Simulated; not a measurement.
# Al2VN3: what a guessed cell relaxes into, part 3 of 3

Where does this trial cell of Al2VN3 go when cell and atoms are let free?

DFT PBE, scalar-relativistic, plane waves, PAW.

### 4 Relaxation on the finer mesh

The end of the coarse run is made exact in the group found at a tolerance of 0.06 Å and reduced to its primitive cell. The moments had died out, so spin is switched off.

File input.yaml:

```yaml
crystal:
  lattice:
    - [2.8092434191, 0.0, 0.0]
    - [-1.4046217095, 2.4328761663, 0.0]
    - [0.0, 0.0, 7.766252679]
  atoms:
    - { symbol: Al, position: [0.6666666667, 0.3333333333, 0.8338088287] }
    - { symbol: Al, position: [0.6666666667, 0.3333333333, 0.1661911713] }
    - { symbol: V, position: [0.6666666667, 0.3333333333, 0.5] }
    - { symbol: "N", position: [0.3333333333, 0.6666666667, 0.0] }
    - { symbol: "N", position: [0.3333333333, 0.6666666667, 0.3309414571] }
    - { symbol: "N", position: [0.3333333333, 0.6666666667, 0.6690585429] }
basis:
  ecutwfc: 420
kpoints:
  mp_grid: { grid: [12, 12, 6] }
hamiltonian:
  xc: pbe
scf:
  occupations: { method: gaussian, width: 0.01 }
output:
  forces: true
  stress: true
  eigenvalues: true
  write_density: true
  write_potential: true
  elf: true
  volumetric_format: npy
relax:
  adjacent_minimum: "off"
  f_tol: 0.01
  max_steps: 80
  cell: { stress_tol: 0.05 }
```

Started as:

```console
$ dft run input.yaml --threads 1 --pin off --max-ram 2560MiB --backend cpu --events-out ev --progress --plain --runs-dir out
```

The log of the run:

```text
Warning: RAYON_NUM_THREADS=1 ignored (pool sized by the plan → 1); use --threads N
Engine: dft, x86_64-unknown-linux-gnu
Pseudopotentials: kind: paw
Pseudopotential: Al, paw, valence charge 3, recommended cutoff 420 eV (normal), Al.paw
Pseudopotential: V, paw, valence charge 13, recommended cutoff 420 eV (normal), V.paw
Pseudopotential: N, paw, valence charge 5, recommended cutoff 420 eV (normal), N.paw
Functional definition: PBE
  parameter kappa = 0.804
  parameter beta = 0.06672455060314922
  exchange = pbe_x(kappa = kappa, mu = beta*pi^2/3)
  correlation = pbe_c(beta = beta)
Crystal: 6 atoms, lattice volume = 53.079 Å³
Basis set: ecut = 420 eV, 1021 PW (Γ), exchange–correlation on 40×40×108 points (8 copies of the dense FFT grid, shifted against one another)
Bands: 23, of which v1, the nominal top of the filled ones, is band 17 counted from 1 (16 counted from 0)
Symmetry: 12 space group operations
Space group: P-6m2 (ITA 187), of the structure as read, at distance tolerance 3.8e-5 Å
k-points: 76 of 864 (time reversal used)
Non-local potential: Al, projectors of the file, l = 0: 2, l = 1: 2, l = 2: 1
Non-local potential: V, projectors of the file, l = 0: 3, l = 1: 2, l = 2: 3, l = 3: 1
Non-local potential: N, projectors of the file, l = 0: 2, l = 1: 2, l = 2: 1
PAW form: soft (Blöchl's): semilocal exchange-correlation on the pseudo side does not see the compensation charge
PAW one-centre angular grid: Al, 110 points (default); XC on 64 Gauss nodes
PAW one-centre angular grid: V, 590 points (default); XC on 64 Gauss nodes
PAW one-centre angular grid: N, 110 points (default); XC on 64 Gauss nodes
Initial density: superposition of atomic densities (neutral atoms: chi_scale 0, normalization atom), corrected by the library's trained network
Initial wavefunctions: pseudopotential atomic-orbital guess
Functional: x = pbe(κ = 0.804, μ = 0.2195149727645171), c = pbe(β = 0.06672455060314922)
SCF iter   1: F=—  HF=-5144.082793 eV  |F-HF|=—  |Δ(HF+E_count)|=         —  Δρ=2.14e-2  dr2=7.45e-1  ethr=1.77e-3  ⟨swp⟩=6.8  Hψ=8823  notcnv=0
preconditioner: auto → none  [insulator: Δε(μ)=0.344 eV  Ē_g=9.663 eV  σ=0.010 eV  W_gap=1.00  n_scr=6 (ndim 8)  ℏωp=26.0 eV  f_vac=0.000  D(μ)=0.00/eV (n_scr^D=0)  ε∞_Penn≈8.2]
SCF iter   2: F=—  HF=-5144.013183 eV  |F-HF|=—  |Δ(HF+E_count)|=   6.96e-2  Δρ=1.22e-2  dr2=1.52e-1  ethr=1.77e-3  ⟨swp⟩=1.0  Hψ=2356  notcnv=0  defer=8
SCF iter   3: F=—  HF=-5143.996742 eV  |F-HF|=—  |Δ(HF+E_count)|=   1.64e-2  Δρ=2.28e-3  dr2=9.62e-3  ethr=4.46e-4  ⟨swp⟩=2.0  Hψ=2010  notcnv=0  defer=117
SCF iter   4: F=—  HF=-5143.995362 eV  |F-HF|=—  |Δ(HF+E_count)|=   1.38e-3  Δρ=7.97e-4  dr2=1.81e-4  ethr=2.83e-5  ⟨swp⟩=2.4  Hψ=2977  notcnv=0  defer=116
SCF iter   5: F=—  HF=-5143.995350 eV  |F-HF|=—  |Δ(HF+E_count)|=   1.25e-5  Δρ=1.28e-4  dr2=5.38e-6  ethr=5.31e-7  ⟨swp⟩=2.0  Hψ=2593  notcnv=0  defer=116
SCF iter   6: F=—  HF=-5143.995460 eV  |F-HF|=—  |Δ(HF+E_count)|=   1.10e-4  Δρ=2.07e-5  dr2=1.11e-7  ethr=1.58e-8  ⟨swp⟩=2.0  Hψ=2610  notcnv=0  defer=116
SCF iter   7: F=-5143.995460 eV  HF=-5143.995460 eV  |F-HF|=5.08e-9  |Δ(HF+E_count)|=   1.48e-8  Δρ=5.56e-6  dr2=9.26e-9  ethr=2.94e-10  ⟨swp⟩=12.1  Hψ=10608  notcnv=0
SCF 1 converged in 7 iterations: F = -5143.995460 eV  dr2 = 9.26e-9
relax step   1: F+E_penalty+E_count = -5143.99546001 eV  Δ(F+E_penalty+E_count) = +0.000e0 eV  max|allowed force component| = 1.125e-2 eV/Å  Δτ_max = 0.0000 Å  P = -0.007 GPa  Ω = 53.079 Å³  (7 SCF iters, dr2 threshold 1.00e-7 eV, accepted)
Crystal: 6 atoms, lattice volume = 53.076 Å³
Initial density: handed on by an earlier stage of this run
Initial wavefunctions: those handed on with the density
iter 1 solved again at ethr=8.34e-9 eV; its pass at ethr=3.10e-3 eV (dr2=2.84e-6 eV) is discarded
SCF iter   1: F=—  HF=-5143.995363 eV  |F-HF|=—  |Δ(HF+E_count)|=         —  Δρ=5.48e-5  dr2=2.84e-6  ethr=8.34e-9  ⟨swp⟩=2.6  Hψ=9415  notcnv=0
preconditioner: auto → none  [insulator: Δε(μ)=0.125 eV  Ē_g=9.873 eV  σ=0.010 eV  W_gap=1.00  n_scr=6 (ndim 8)  ℏωp=26.0 eV  f_vac=0.000  D(μ)=0.00/eV (n_scr^D=0)  ε∞_Penn≈7.9]
SCF iter   2: F=—  HF=-5143.995476 eV  |F-HF|=—  |Δ(HF+E_count)|=   1.13e-4  Δρ=2.48e-5  dr2=4.63e-7  ethr=8.34e-9  ⟨swp⟩=1.4  Hψ=1962  notcnv=0
SCF iter   3: F=—  HF=-5143.995476 eV  |F-HF|=—  |Δ(HF+E_count)|=   5.20e-8  Δρ=5.28e-6  dr2=3.60e-8  ethr=1.36e-9  ⟨swp⟩=1.0  Hψ=1769  notcnv=0
iter 4 did not close the SCF: its close was put off for the readings that it lacked (scf_convergence_deferred on its scf_iter line)
SCF iter   4: F=-5143.995476 eV  HF=-5143.995476 eV  |F-HF|=7.83e-10  |Δ(HF+E_count)|=   4.47e-9  Δρ=1.58e-6  dr2=1.18e-9  ethr=1.06e-10  ⟨swp⟩=2.2  Hψ=2312  notcnv=0
iter 5 did not close the SCF: its close was put off for the readings that it lacked (scf_convergence_deferred on its scf_iter line)
SCF iter   5: F=-5143.995476 eV  HF=-5143.995476 eV  |F-HF|=1.55e-11  |Δ(HF+E_count)|=  1.90e-10  Δρ=4.04e-7  dr2=5.03e-11  ethr=3.47e-12  ⟨swp⟩=2.1  Hψ=2541  notcnv=0
SCF iter   6: F=-5143.995476 eV  HF=-5143.995476 eV  |F-HF|=0.00e0  |Δ(HF+E_count)|=  4.55e-12  Δρ=9.16e-8  dr2=2.40e-12  ethr=1.00e-12  ⟨swp⟩=4.3  Hψ=7224  notcnv=0
SCF 2 converged in 6 iterations: F = -5143.995476 eV  dr2 = 2.40e-12
relax step   2: F+E_penalty+E_count = -5143.99547597 eV  Δ(F+E_penalty+E_count) = -1.596e-5 eV  max|allowed force component| = 5.588e-3 eV/Å  Δτ_max = 0.0002 Å  P = -0.005 GPa  Ω = 53.076 Å³  energy of the carried Pulay correction = +1.085e-5 eV  (6 SCF iters, accepted)
iter 1 solved again at ethr=6.78e-10 eV; its pass at ethr=3.10e-3 eV (dr2=2.31e-7 eV) is discarded
SCF iter   1: F=—  HF=-5143.995363 eV  |F-HF|=—  |Δ(HF+E_count)|=         —  Δρ=2.00e-5  dr2=2.46e-7  ethr=6.78e-10  ⟨swp⟩=2.3  Hψ=9068  notcnv=0
preconditioner: auto → none  [insulator: Δε(μ)=0.126 eV  Ē_g=9.873 eV  σ=0.010 eV  W_gap=1.00  n_scr=6 (ndim 8)  ℏωp=26.0 eV  f_vac=0.000  D(μ)=0.00/eV (n_scr^D=0)  ε∞_Penn≈7.9]
SCF iter   2: F=—  HF=-5143.995476 eV  |F-HF|=—  |Δ(HF+E_count)|=   1.13e-4  Δρ=8.10e-6  dr2=2.39e-8  ethr=6.78e-10  ⟨swp⟩=2.0  Hψ=2736  notcnv=0
iter 3 did not close the SCF: its close was put off for the readings that it lacked (scf_convergence_deferred on its scf_iter line)
SCF iter   3: F=-5143.995476 eV  HF=-5143.995476 eV  |F-HF|=6.82e-11  |Δ(HF+E_count)|=   2.70e-9  Δρ=3.25e-6  dr2=2.43e-9  ethr=7.04e-11  ⟨swp⟩=2.2  Hψ=2464  notcnv=0
iter 4 did not close the SCF: its close was put off for the readings that it lacked (scf_convergence_deferred on its scf_iter line)
SCF iter   4: F=-5143.995476 eV  HF=-5143.995476 eV  |F-HF|=3.82e-11  |Δ(HF+E_count)|=  3.97e-10  Δρ=6.91e-7  dr2=7.97e-11  ethr=7.13e-12  ⟨swp⟩=2.5  Hψ=2720  notcnv=0
iter 5 did not close the SCF: its close was put off for the readings that it lacked (scf_convergence_deferred on its scf_iter line)
SCF iter   5: F=-5143.995476 eV  HF=-5143.995476 eV  |F-HF|=1.82e-12  |Δ(HF+E_count)|=  4.91e-11  Δρ=9.21e-8  dr2=3.02e-12  ethr=1.00e-12  ⟨swp⟩=1.0  Hψ=1748  notcnv=0
SCF iter   6: F=-5143.995476 eV  HF=-5143.995476 eV  |F-HF|=1.82e-12  |Δ(HF+E_count)|=    0.00e0  Δρ=2.00e-8  dr2=1.46e-13  ethr=1.00e-12  ⟨swp⟩=3.6  Hψ=6246  notcnv=0
SCF 3 converged in 6 iterations: F = -5143.995476 eV  dr2 = 1.46e-13
relax step   3: F+E_penalty+E_count = -5143.99547579 eV  Δ(F+E_penalty+E_count) = +1.855e-7 eV  max|allowed force component| = 1.432e-3 eV/Å  Δτ_max = 0.0002 Å  P = -0.005 GPa  Ω = 53.076 Å³  energy of the carried Pulay correction = +8.421e-6 eV  (6 SCF iters, accepted)
Initial wavefunctions: pseudopotential atomic-orbital guess (no wavefunctions were taken with the density)
iter 1 solved again at ethr=1.43e-7 eV; its pass at ethr=3.10e-3 eV (dr2=4.87e-5 eV) is discarded
SCF iter   1: F=—  HF=-5143.995349 eV  |F-HF|=—  |Δ(HF+E_count)|=         —  Δρ=2.78e-6  dr2=3.88e-9  ethr=1.43e-7  ⟨swp⟩=3.0  Hψ=13496  notcnv=0
eigensolver tolerance schedule: the retry pair's looser diagonalisation over-reported the residual by 12552.80 of it (diagonalisation noise at 1.38 of the residual, at the tolerance the schedule requests for it); recorded, not acted on — ethr = c·dr2/N_el stays at c = 1.0e-1
SCF iter   2: F=—  HF=-5143.995463 eV  |F-HF|=—  |Δ(HF+E_count)|=   1.13e-4  Δρ=2.05e-6  dr2=3.15e-9  ethr=1.14e-11  ⟨swp⟩=3.1  Hψ=3703  notcnv=0
SCF iter   3: F=—  HF=-5143.995463 eV  |F-HF|=—  |Δ(HF+E_count)|=  5.38e-10  Δρ=1.11e-6  dr2=7.46e-10  ethr=9.27e-12  ⟨swp⟩=1.8  Hψ=2264  notcnv=0
SCF iter   4: F=—  HF=-5143.995463 eV  |F-HF|=—  |Δ(HF+E_count)|=  6.55e-11  Δρ=6.00e-7  dr2=1.72e-10  ethr=2.19e-12  ⟨swp⟩=1.8  Hψ=2271  notcnv=0
iter 5 did not close the SCF: its close was put off for the readings that it lacked (scf_convergence_deferred on its scf_iter line)
SCF iter   5: F=-5143.995463 eV  HF=-5143.995463 eV  |F-HF|=1.82e-12  |Δ(HF+E_count)|=  1.82e-11  Δρ=4.95e-8  dr2=7.68e-13  ethr=1.00e-12  ⟨swp⟩=2.4  Hψ=2638  notcnv=0
SCF iter   6: F=-5143.995463 eV  HF=-5143.995463 eV  |F-HF|=9.09e-13  |Δ(HF+E_count)|=  9.09e-13  Δρ=3.55e-8  dr2=6.69e-13  ethr=1.00e-12  ⟨swp⟩=3.4  Hψ=6061  notcnv=0
SCF 4 converged in 6 iterations: F = -5143.995463 eV  dr2 = 6.69e-13
relax step   4: F+E_penalty+E_count = -5143.99546265 eV  Δ(F+E_penalty+E_count) = +1.314e-5 eV  max|allowed force component| = 1.431e-3 eV/Å  Δτ_max = 0.0000 Å  P = -0.006 GPa  Ω = 53.076 Å³  stress off target by 1.07e-2 GPa  SCF on the basis re-selected at this cell (its energy is not comparable with the rows above)  (6 SCF iters)
basis re-selected at this cell: Δ(F+E_penalty+E_count) = +1.314e-5 eV, ΔP = -0.000 GPa vs the last step (what re-selecting the basis moved, of the pressure what is left beyond the Pulay correction that the steps carried, after the strain that the cell walked since its last selection, with what the two solves' SCF thresholds leave and, on support functions, any second-order correction that the steps lacked; it is no measure of the basis error at this ecutwfc). This SCF's stress stands 1.07e-2 GPa from its target on what of the cell is left free (relax.cell.stress_tol is 5.00e-2 GPa) and its largest allowed force component is 1.43e-3 eV/Å (relax.f_tol is 1.00e-2 eV/Å): within both
SCF converged after 6 iterations
Free energy (F): -5143.995463 eV
Harris-Foulkes:  -5143.995463 eV  (|F-HF|=9.09e-13)
Internal energy: -5143.995463 eV  (E = F + TS)
E sigma→0 (E₀):  -5143.995463 eV
Fermi energy:    14.044879 eV
--- Per-component energies (eV) ---
  E_band       = -75.727314
  E_kinetic    = 789.224374
  E_local      = -2410.597889  (includes V_loc(G=0)·N_el)
  E_nonlocal   = 106.697661
  E_hartree    = 1080.064915
  E_xc         = -396.440216
  E_vxc        = -461.052651  (∫ρ·V_xc dr)
  E_paw        = -2427.745296  (= ΣΔE_a)
  E_vpaw       = -260.129129  (= ΣTr[D̂ρ^β])
  E_aug_tail   = 0.000524  (compensation charges beyond the density's cutoff)
  E_ewald      = -1885.199535
  E_smearing   = -0.000000  (= −TS)
  E_closure    = -0.000000  (closes the sum)
  Σ components = -5143.995463   (vs F -5143.995463, Δ=0.00e0)
--- Forces (eV/Å), atoms counted from 1 ---
  atom   1  Al     0.00000000    -0.00000000    -0.00143085
  atom   2  Al    -0.00000000    -0.00000000     0.00143085
  atom   3  V     -0.00000000     0.00000000     0.00000000
  atom   4  N      0.00000000     0.00000000     0.00000000
  atom   5  N     -0.00000000     0.00000000    -0.00097716
  atom   6  N     -0.00000000     0.00000000     0.00097716
  max |Σ_I F_I| component: 1.11e-16 eV/Å
--- Stress (GPa, compression-positive) ---
       -0.010676      -0.000000       0.000000
        0.000000      -0.010676       0.000000
        0.000000       0.000000       0.004559
  P = ⅓ Tr σ = -0.0056 GPa (-0.056 kbar)
--- Band table (eV; the first three rows and the last of 76) ---
  k-point 0: bands = ["-50.8733", "-24.8855", "-24.4255", "-24.4255", "-4.6142", "-2.7642", "-2.6279", "5.3991", "6.2666", "10.8100", "10.8100", "11.5434", "11.5434", "11.9699", "12.2952", "12.2952", "13.0876", "15.6427", "15.6427", "15.9225", "15.9225", "16.6665", "19.3574"]
  k-point 1: bands = ["-50.8733", "-24.8855", "-24.4255", "-24.4255", "-4.5757", "-3.1251", "-2.2702", "4.8947", "6.9398", "10.8201", "10.8201", "11.3762", "11.5133", "11.5133", "12.3186", "12.3186", "13.4549", "15.6257", "15.6257", "15.9348", "15.9348", "16.7729", "19.0694"]
  k-point 2: bands = ["-50.8733", "-24.8855", "-24.4255", "-24.4255", "-4.4803", "-3.4684", "-1.9479", "4.3586", "8.0056", "10.3301", "10.8427", "10.8427", "11.4552", "11.4552", "12.3620", "12.3620", "13.8471", "15.5954", "15.5954", "15.9561", "15.9561", "17.0302", "18.6529"]
  k-point 75: bands = ["-50.7930", "-24.7767", "-24.7734", "-24.7318", "-1.5297", "-0.9073", "-0.0489", "6.1384", "6.2235", "6.9781", "7.0019", "7.5872", "7.9600", "8.6423", "9.9311", "11.0189", "13.5032", "15.2236", "15.5847", "15.9204", "16.9113", "17.3149", "18.3719"]
--- Relaxed structure (3 steps of the walk, 3 accepted, 1 SCFs on fresh bases) ---
  F+E_penalty+E_count = -5143.99546265 eV   max|allowed force component| = 1.431e-3 eV/Å   (the final SCF, on the basis selected at the relaxed cell)
  cell:  # Å, volume = 53.0763 Å³
    - [2.8090557763178885, -2.886561352354001e-11, 0.0]
    - [-1.4045278881339458, 2.432713662953142, 0.0]
    - [0.0, 0.0, 7.766932672059886]
  atoms:
    - { symbol: Al, position: [0.6666666666666665, 0.33333333333333326, 0.833800002820558] }
    - { symbol: Al, position: [0.6666666666666665, 0.33333333333333326, 0.1661999971794419] }
    - { symbol: V, position: [0.6666666666666665, 0.33333333333333326, 0.5] }
    - { symbol: N, position: [0.3333333333333333, 0.6666666666666667, -5.816845316195171e-22] }
    - { symbol: N, position: [0.3333333333333333, 0.6666666666666667, 0.3308884889029109] }
    - { symbol: N, position: [0.3333333333333333, 0.6666666666666667, 0.669111511097089] }
```

Run time: 39 s. Hardware: 1 thread of Intel Xeon Platinum 8259CL at 2.50GHz (Skylake/Cascade Lake), shared host; peak memory 0.47 GiB.

The steps of the relaxation:

```csv
step,E - E(step 1) (eV/cell),largest force component (eV/Å),pressure (GPa),volume (Å³)
1,0.0000,0.0113,-0.01,53.08
2,0.0000,0.0056,0.00,53.08
3,0.0000,0.0014,-0.01,53.08
4,0.0000,0.0014,-0.01,53.08
```

Step 1 is the start. Step 4 repeats the geometry before it on a plane-wave basis chosen anew for that cell, so its energy need not be comparable with the rows above.

|  | before | after | change |
| --- | --- | --- | --- |
| a (Å) | 2.809 | 2.809 | 0.0 % |
| b (Å) | 2.809 | 2.809 | 0.0 % |
| c (Å) | 7.766 | 7.767 | 0.0 % |
| volume (Å³/atom) | 8.85 | 8.85 | 0.0 % |
| shortest distance (Å) | 2.066 | 2.066 | 0.0 % |
| space group (0.01 Å) | P-6m2 | P-6m2 | same |

The run keeps the 12 symmetry operations of the start, so it could not have lowered the symmetry.

Density in a lattice plane of the grid's cell (edges 2.81 and 7.77 Å, at 0.333 of the third edge), which holds Al and V.

Ten even steps from '0' (0.06 e/Å³) to '9' (14.76 e/Å³):
```
00000000
00000000
00000000
00000000
00000000
00000000
00000000
00000000
00002541
00004982
00002541
00000000
00000000
00000000
00000000
00000000
00000000
00000000
00000000
00000000
```
Columns run along the first of these edges and rows up along the second, over one cell in 8 and 20 even steps from the bottom left corner. Atoms in the plane (fractional): Al at (0.67, 0.83), Al at (0.67, 0.17), V at (0.67, 0.50).

ELF in the same plane.

Values, 12 rows by 6 columns:
```
0.59 0.61 0.59 0.28 0.05 0.28
0.23 0.24 0.23 0.02 0.05 0.02
0.58 0.61 0.58 0.29 0.07 0.29
0.62 0.71 0.62 0.31 0.22 0.31
0.21 0.47 0.21 0.29 0.63 0.29
0.17 0.22 0.17 0.73 0.67 0.73
0.21 0.47 0.21 0.29 0.63 0.29
0.62 0.71 0.62 0.31 0.22 0.31
0.58 0.61 0.58 0.29 0.07 0.29
0.23 0.24 0.23 0.02 0.05 0.02
0.59 0.61 0.59 0.28 0.05 0.28
0.65 0.73 0.65 0.34 0.20 0.35
```
Columns run along the first of these edges and rows up along the second, over one cell in 6 and 12 even steps from the bottom left corner. Atoms in the plane (fractional): Al at (0.67, 0.83), Al at (0.67, 0.17), V at (0.67, 0.50).

Both are smooth fields of the valence electrons: close to the nuclei they are not physical.

Outside the cores ELF peaks at 0.85 on the N–Al line, 0.8 Å from N; 0.82 in the shell around N, 0.6 Å from N; 0.59 between the atoms, 1.6 Å from V.

### 5 Variant: occupations.method tetrahedron_uncorrected, width left out

File input.yaml:

```yaml
crystal:
  lattice:
    - [2.8090557763, 0.0, 0.0]
    - [-1.4045278881, 2.432713663, 0.0]
    - [0.0, 0.0, 7.7669326721]
  atoms:
    - { symbol: Al, position: [0.6666666667, 0.3333333333, 0.8338000028] }
    - { symbol: Al, position: [0.6666666667, 0.3333333333, 0.1661999972] }
    - { symbol: V, position: [0.6666666667, 0.3333333333, 0.5] }
    - { symbol: "N", position: [0.3333333333, 0.6666666667, 0.0] }
    - { symbol: "N", position: [0.3333333333, 0.6666666667, 0.3308884889] }
    - { symbol: "N", position: [0.3333333333, 0.6666666667, 0.6691115111] }
basis:
  ecutwfc: 420
kpoints:
  mp_grid: { grid: [12, 12, 6] }
hamiltonian:
  xc: pbe
scf:
  occupations: { method: tetrahedron_uncorrected }
output:
  forces: true
  eigenvalues: true
  stress: true
```

Started as:

```console
$ dft run input.yaml --threads 1 --pin off --max-ram 2560MiB --backend cpu --events-out ev --progress --plain --runs-dir out
```

The log of the run (excerpt; [...] marks lines left out):

```text
Warning: RAYON_NUM_THREADS=1 ignored (pool sized by the plan → 1); use --threads N
[...]
[... 5 set-up lines as earlier in the session ...]
[...]
Crystal: 6 atoms, lattice volume = 53.076 Å³
[...]
  atom   3  V     -0.00000000    -0.00000000    -0.00000000
  atom   4  N     -0.00000000    -0.00000000    -0.00000000
  atom   5  N      0.00000000     0.00000000    -0.00096077
  atom   6  N      0.00000000     0.00000000     0.00096077
[...]
--- Stress (GPa, compression-positive) ---
       -0.010483       0.000000      -0.000000
        0.000000      -0.010483      -0.000000
       -0.000000      -0.000000       0.004211
  P = ⅓ Tr σ = -0.0056 GPa (-0.056 kbar)
--- Band table (eV; the first three rows and the last of 76) ---
[... band rows left out ...]
[...]
```

Wall time 12 s (1 thread of Intel Xeon Platinum 8259CL at 2.50GHz (Skylake/Cascade Lake), shared host); peak memory 0.43 GiB.

```tsv
run	ending	energy change	pressure (GPa)	gap (eV)	force (eV/Å)	cycles	time
step 4	converged	0	0.0	0.13	0.00	-	39 s
variant	converged	0.0 meV/atom (σ→0)	0.0	0.13	0.00	10	12 s
```

The changed input (smearing) leaves the energy the same to the digits printed.

### 6 Summary of results

The summary covers parts 1 to 3. Changes of volume or cell count from the first structure of part 1.

| quantity | value |
| --- | --- |
| symmetry at the end (tolerance 0.02 Å) | space group P-6m2 (No. 187) |
| conventional cell | a = 2.809 Å, b = 2.809 Å, c = 7.767 Å, α = 90.00°, β = 90.00°, γ = 120.00° |
| volume | 8.85 Å³/atom |
| energy over the elements (uncorrected; H, N, O, F and Cl as molecules) | -0.76 eV/atom |
| gap on the mesh | 0.13 eV |

**Reading.** The space group P-6m2 (No. 187) is kept, and the volume per atom shrinks by 30.1 % from the first guess. It lies below the elements, which doesn't yet make it stable: competing phases were not computed in this session. No finished test with a distortion of lower symmetry is shown, so the end may be a saddle point. Other magnetic orders were not searched.
